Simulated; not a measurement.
# CdPd: biaxial against axial strain

The task, for CdPd: strain the cell in the xy plane and along z independently.

Method: DFT LDA, scalar-relativistic, plane waves, PAW.

## Step 1: Starting point

It takes space group P4/mmm (No. 123, tetragonal). Conventional cell: a = 3.028 Å, b = 3.028 Å, c = 3.631 Å, α = 90.00°, β = 90.00°, γ = 90.00°. Cd (site symmetry 4/mmm) has 8 Pd at 2.81 Å and 4 Cd at 3.03 Å as nearest neighbours. Pd (site symmetry 4/mmm) has 8 Cd at 2.81 Å and 4 Pd at 3.03 Å as nearest neighbours.

Coordinates:

```cif
data_structure
_symmetry_space_group_name_H-M 'P4/mmm'
_symmetry_Int_Tables_number 123
_cell_length_a 3.0276
_cell_length_b 3.0276
_cell_length_c 3.6310
_cell_angle_alpha 90.000
_cell_angle_beta 90.000
_cell_angle_gamma 90.000
_cell_volume 33.28
loop_
_atom_site_label
_atom_site_type_symbol
_atom_site_symmetry_multiplicity
_atom_site_Wyckoff_symbol
_atom_site_fract_x
_atom_site_fract_y
_atom_site_fract_z
_atom_site_occupancy
Cd1 Cd 1 a 0.00000 0.00000 0.00000 1
Pd1 Pd 1 d 0.50000 0.50000 0.50000 1
```

Source of the structure: the Crystallography Open Database.

## Step 2: Quick check of gap, pressure and forces

File input.yaml:

```yaml
crystal:
  lattice:
    - [3.0276, 0.0, 0.0]
    - [0.0, 3.0276, 0.0]
    - [0.0, 0.0, 3.631]
  atoms:
    - { symbol: Cd, position: [0.0, 0.0, 0.0] }
    - { symbol: Pd, position: [0.5, 0.5, 0.5] }
basis:
  ecutwfc: 420
kpoints:
  mp_grid: { grid: [6, 6, 6] }
hamiltonian:
  xc: lda
scf:
  occupations: { method: gaussian, width: 0.1 }
output:
  forces: true
  stress: true
  eigenvalues: true
```

Log, shortened:

```text
[...]
SCF converged after 6 iterations
Free energy (F): -14963.309230 eV
[...]
E sigma→0 (E₀):  -14963.307862 eV
Entropy (-TS):   -0.002737 eV (-1.369 meV/atom)
Fermi energy:    18.083506 eV
[...]
--- Forces (eV/Å), atoms counted from 1 ---
  atom   1  Cd    -0.00000000    -0.00000000     0.00000000
  atom   2  Pd     0.00000000     0.00000000     0.00000000
[...]
--- Stress (GPa, compression-positive) ---
       -6.786244       0.000000       0.000000
        0.000000      -6.786244       0.000000
        0.000000       0.000000      -4.342362
  P = ⅓ Tr σ = -5.9716 GPa (-59.716 kbar)
--- Band table (eV; the first three rows and the last of 40) ---
  k-point 0: bands = ["-84.1831", "-66.0562", "-45.3164", "-45.3164", "-45.2912", "-31.8711", "-31.8155", "-31.8155", "8.7256", "8.8806", "9.4005", "9.7768", "9.7768", "10.0320", "14.5043", "14.9272", "16.3341", "16.3341", "16.5936", "21.1155", "26.1037", "26.1037", "27.2910"]
[...]
```

It took 1.4 s on 1 thread of an Arm CPU, shared host; peak memory 0.29 GiB.

No relaxation comes first: the listed cell is the starting point.

## Step 3: The undisturbed cell

input.yaml: that of step 2 with these lines changed.

```diff
@@ -11,3 +11,3 @@
 kpoints:
-  mp_grid: { grid: [6, 6, 6] }
+  mp_grid: { grid: [16, 16, 14] }
 hamiltonian:
@@ -15,3 +15,3 @@
 scf:
-  occupations: { method: gaussian, width: 0.1 }
+  occupations: { method: gaussian, width: 0.15 }
 output:
```

Log, shortened:

```text
Warning: RAYON_NUM_THREADS=1 ignored (pool sized by the plan → 1); use --threads N
[...]
Pseudopotentials: kind: paw
Pseudopotential: Cd, paw, valence charge 20, recommended cutoff 420 eV (normal), Cd.paw
Pseudopotential: Pd, paw, valence charge 18, recommended cutoff 420 eV (normal), Pd.paw
Functional definition: SPW92
[...]
Crystal: 2 atoms, lattice volume = 33.283 Å³
Basis set: ecut = 420 eV, 621 PW (Γ)
Bands: 23, of which v1, the nominal top of the filled ones, is band 19 counted from 1 (18 counted from 0)
Symmetry: 16 space group operations
Space group: P4/mmm (ITA 123), of the structure as read, at distance tolerance 3.2e-5 Å
k-points: 360 of 3584
[...]
SCF iter   1: F=—  HF=-14963.353919 eV  |F-HF|=—  |Δ(HF+E_count)|=         —  Δρ=1.62e-2  dr2=8.98e-2  ethr=1.77e-3  ⟨swp⟩=5.0  Hψ=32724  notcnv=0
[...]
SCF iter   7: F=-14963.332732 eV  HF=-14963.332732 eV  |F-HF|=1.76e-8  |Δ(HF+E_count)|=   2.20e-7  Δρ=7.37e-6  dr2=2.59e-8  ethr=2.63e-10  ⟨swp⟩=5.4  Hψ=33482  notcnv=0
[...]
SCF converged after 7 iterations
Free energy (F): -14963.332732 eV
[...]
E sigma→0 (E₀):  -14963.329792 eV
Entropy (-TS):   -0.005879 eV (-2.939 meV/atom)
Fermi energy:    18.097376 eV
[...]
--- Forces (eV/Å), atoms counted from 1 ---
  atom   1  Cd     0.00000000     0.00000000     0.00000000
  atom   2  Pd     0.00000000    -0.00000000     0.00000000
[...]
--- Stress (GPa, compression-positive) ---
       -6.421675       0.000000       0.000000
        0.000000      -6.421675       0.000000
        0.000000       0.000000      -5.624509
  P = ⅓ Tr σ = -6.1560 GPa (-61.560 kbar)
--- Band table (eV; the first three rows and the last of 360) ---
  k-point 0: bands = ["-84.1963", "-66.0341", "-45.3287", "-45.3287", "-45.3049", "-31.8610", "-31.7891", "-31.7891", "8.7167", "8.8701", "9.4000", "9.7660", "9.7660", "10.0212", "14.5276", "14.9341", "16.3453", "16.3453", "16.6169", "21.1141", "26.1023", "26.1023", "27.2928"]
[...]
```

Run time: 10 s. Hardware: 1 thread of an Arm CPU, shared host; peak memory 0.47 GiB.

The reference gives a free energy of -14963.3327 eV, pressure -6.16 GPa, largest force 0.000 eV/Å and gap on the mesh none (metal).

## Step 4: Setting up biaxial against axial strain

The cell is strained by p along both x and y and by q along z, with fractional coordinates fixed.

## Step 5: At p = -0.080, q = -0.080

input.yaml: that of step 3 with these lines changed.

```diff
@@ -2,5 +2,5 @@
   lattice:
-    - [3.0276, 0.0, 0.0]
-    - [0.0, 3.0276, 0.0]
-    - [0.0, 0.0, 3.631]
+    - [2.785392, 0.0, 0.0]
+    - [0.0, 2.785392, 0.0]
+    - [0.0, 0.0, 3.34052]
   atoms:
```

Log, shortened:

```text
Warning: RAYON_NUM_THREADS=1 ignored (pool sized by the plan → 1); use --threads N
[...]
[... 4 set-up lines as earlier in the session ...]
[...]
Crystal: 2 atoms, lattice volume = 25.917 Å³
Basis set: ecut = 420 eV, 519 PW (Γ)
Bands: 23, of which v1, the nominal top of the filled ones, is band 19 counted from 1 (18 counted from 0)
[... 1 set-up line as earlier in the session ...]
Space group: P4/mmm (ITA 123), of the structure as read, at distance tolerance 3.0e-5 Å
k-points: 360 of 3584
[...]
SCF iter   1: F=—  HF=-14962.546020 eV  |F-HF|=—  |Δ(HF+E_count)|=         —  Δρ=1.43e-2  dr2=4.13e-2  ethr=1.77e-3  ⟨swp⟩=5.0  Hψ=32300  notcnv=0
[...]
SCF iter   6: F=-14962.533869 eV  HF=-14962.533869 eV  |F-HF|=9.41e-9  |Δ(HF+E_count)|=   1.05e-7  Δρ=1.26e-5  dr2=2.18e-8  ethr=2.63e-10  ⟨swp⟩=5.3  Hψ=33341  notcnv=0
[...]
SCF converged after 6 iterations
Free energy (F): -14962.533869 eV
[...]
E sigma→0 (E₀):  -14962.532082 eV
Entropy (-TS):   -0.003574 eV (-1.787 meV/atom)
Fermi energy:    24.973234 eV
[...]
--- Forces (eV/Å), atoms counted from 1 ---
  atom   1  Cd    -0.00000000    -0.00000000     0.00000000
  atom   2  Pd     0.00000000     0.00000000     0.00000000
[...]
--- Stress (GPa, compression-positive) ---
       54.963705       0.000000       0.000000
        0.000000      54.963705       0.000000
        0.000000       0.000000      56.790605
  P = ⅓ Tr σ = 55.5727 GPa (555.727 kbar)
--- Band table (eV; the first three rows and the last of 360) ---
  k-point 0: bands = ["-78.0784", "-59.9734", "-39.2106", "-39.2106", "-39.2081", "-25.8561", "-25.7045", "-25.7045", "13.8060", "13.9313", "14.2819", "15.6822", "15.6822", "16.2043", "20.0792", "20.8708", "22.7990", "22.7990", "23.0779", "28.0870", "33.8760", "33.8760", "36.7979"]
[...]
```

It took 7.2 s on 1 thread of an Arm CPU, shared host; peak memory 0.43 GiB.

## Step 6: Point p = -0.080, q = 0.000

input.yaml: that of step 5 with these lines changed.

```diff
@@ -4,3 +4,3 @@
     - [0.0, 2.785392, 0.0]
-    - [0.0, 0.0, 3.34052]
+    - [0.0, 0.0, 3.631]
   atoms:
```

Log, shortened:

```text
Warning: RAYON_NUM_THREADS=1 ignored (pool sized by the plan → 1); use --threads N
[...]
[... 4 set-up lines as earlier in the session ...]
[...]
Crystal: 2 atoms, lattice volume = 28.171 Å³
Basis set: ecut = 420 eV, 545 PW (Γ)
Bands: 23, of which v1, the nominal top of the filled ones, is band 19 counted from 1 (18 counted from 0)
[... 2 set-up lines as earlier in the session ...]
k-points: 360 of 3584
[...]
SCF iter   1: F=—  HF=-14963.098240 eV  |F-HF|=—  |Δ(HF+E_count)|=         —  Δρ=1.38e-2  dr2=4.69e-2  ethr=1.77e-3  ⟨swp⟩=5.0  Hψ=32351  notcnv=0
[...]
SCF iter   7: F=-14963.085515 eV  HF=-14963.085515 eV  |F-HF|=4.64e-9  |Δ(HF+E_count)|=   9.21e-8  Δρ=5.04e-6  dr2=7.26e-9  ethr=2.63e-10  ⟨swp⟩=5.3  Hψ=33383  notcnv=0
[...]
SCF converged after 7 iterations
Free energy (F): -14963.085515 eV
[...]
E sigma→0 (E₀):  -14963.083692 eV
Entropy (-TS):   -0.003646 eV (-1.823 meV/atom)
Fermi energy:    22.372347 eV
[...]
--- Forces (eV/Å), atoms counted from 1 ---
  atom   1  Cd    -0.00000000    -0.00000000     0.00000000
  atom   2  Pd     0.00000000    -0.00000000     0.00000000
[...]
--- Stress (GPa, compression-positive) ---
       27.741006       0.000000       0.000000
        0.000000      27.741006       0.000000
        0.000000       0.000000      23.650414
  P = ⅓ Tr σ = 26.3775 GPa (263.775 kbar)
--- Band table (eV; the first three rows and the last of 360) ---
  k-point 0: bands = ["-80.3474", "-62.1153", "-41.4729", "-41.4729", "-41.4533", "-28.0100", "-27.8102", "-27.8102", "11.9229", "11.9364", "12.5439", "13.5844", "13.5844", "14.0913", "17.8577", "18.5602", "20.5305", "20.5305", "20.9927", "24.2093", "31.7248", "32.0612", "32.0612"]
[...]
```

It took 8.5 s on 1 thread of an Arm CPU, shared host; peak memory 0.44 GiB.

## Step 7: p = -0.080, q = 0.080

input.yaml: that of step 6 with these lines changed.

```diff
@@ -4,3 +4,3 @@
     - [0.0, 2.785392, 0.0]
-    - [0.0, 0.0, 3.631]
+    - [0.0, 0.0, 3.92148]
   atoms:
```

Log, shortened:

```text
Warning: RAYON_NUM_THREADS=1 ignored (pool sized by the plan → 1); use --threads N
[...]
[... 4 set-up lines as earlier in the session ...]
[...]
Crystal: 2 atoms, lattice volume = 30.424 Å³
Basis set: ecut = 420 eV, 609 PW (Γ)
Bands: 23, of which v1, the nominal top of the filled ones, is band 19 counted from 1 (18 counted from 0)
[... 1 set-up line as earlier in the session ...]
Space group: P4/mmm (ITA 123), of the structure as read, at distance tolerance 3.1e-5 Å
k-points: 360 of 3584
[...]
SCF iter   1: F=—  HF=-14963.260871 eV  |F-HF|=—  |Δ(HF+E_count)|=         —  Δρ=1.35e-2  dr2=5.22e-2  ethr=1.77e-3  ⟨swp⟩=5.0  Hψ=32301  notcnv=0
[...]
SCF iter   7: F=-14963.248220 eV  HF=-14963.248220 eV  |F-HF|=9.74e-9  |Δ(HF+E_count)|=   1.24e-7  Δρ=6.13e-6  dr2=1.36e-8  ethr=2.63e-10  ⟨swp⟩=5.3  Hψ=33355  notcnv=0
[...]
SCF converged after 7 iterations
Free energy (F): -14963.248220 eV
[...]
E sigma→0 (E₀):  -14963.245636 eV
Entropy (-TS):   -0.005167 eV (-2.583 meV/atom)
Fermi energy:    20.199478 eV
[...]
--- Forces (eV/Å), atoms counted from 1 ---
  atom   1  Cd    -0.00000000    -0.00000000     0.00000000
  atom   2  Pd     0.00000000     0.00000000     0.00000000
[...]
--- Stress (GPa, compression-positive) ---
       11.704095       0.000000       0.000000
        0.000000      11.704095       0.000000
        0.000000       0.000000       1.089287
  P = ⅓ Tr σ = 8.1658 GPa (81.658 kbar)
--- Band table (eV; the first three rows and the last of 360) ---
  k-point 0: bands = ["-82.3159", "-63.9148", "-43.4398", "-43.4398", "-43.4004", "-29.8126", "-29.5856", "-29.5856", "10.1056", "10.2795", "11.0473", "11.7677", "11.7677", "12.2046", "16.0427", "16.5707", "18.6503", "18.6503", "19.2584", "21.1088", "27.4894", "30.5380", "30.5380"]
[...]
```

It took 9 s on 1 thread of an Arm CPU, shared host; peak memory 0.45 GiB.

[end of part 1 of 2]
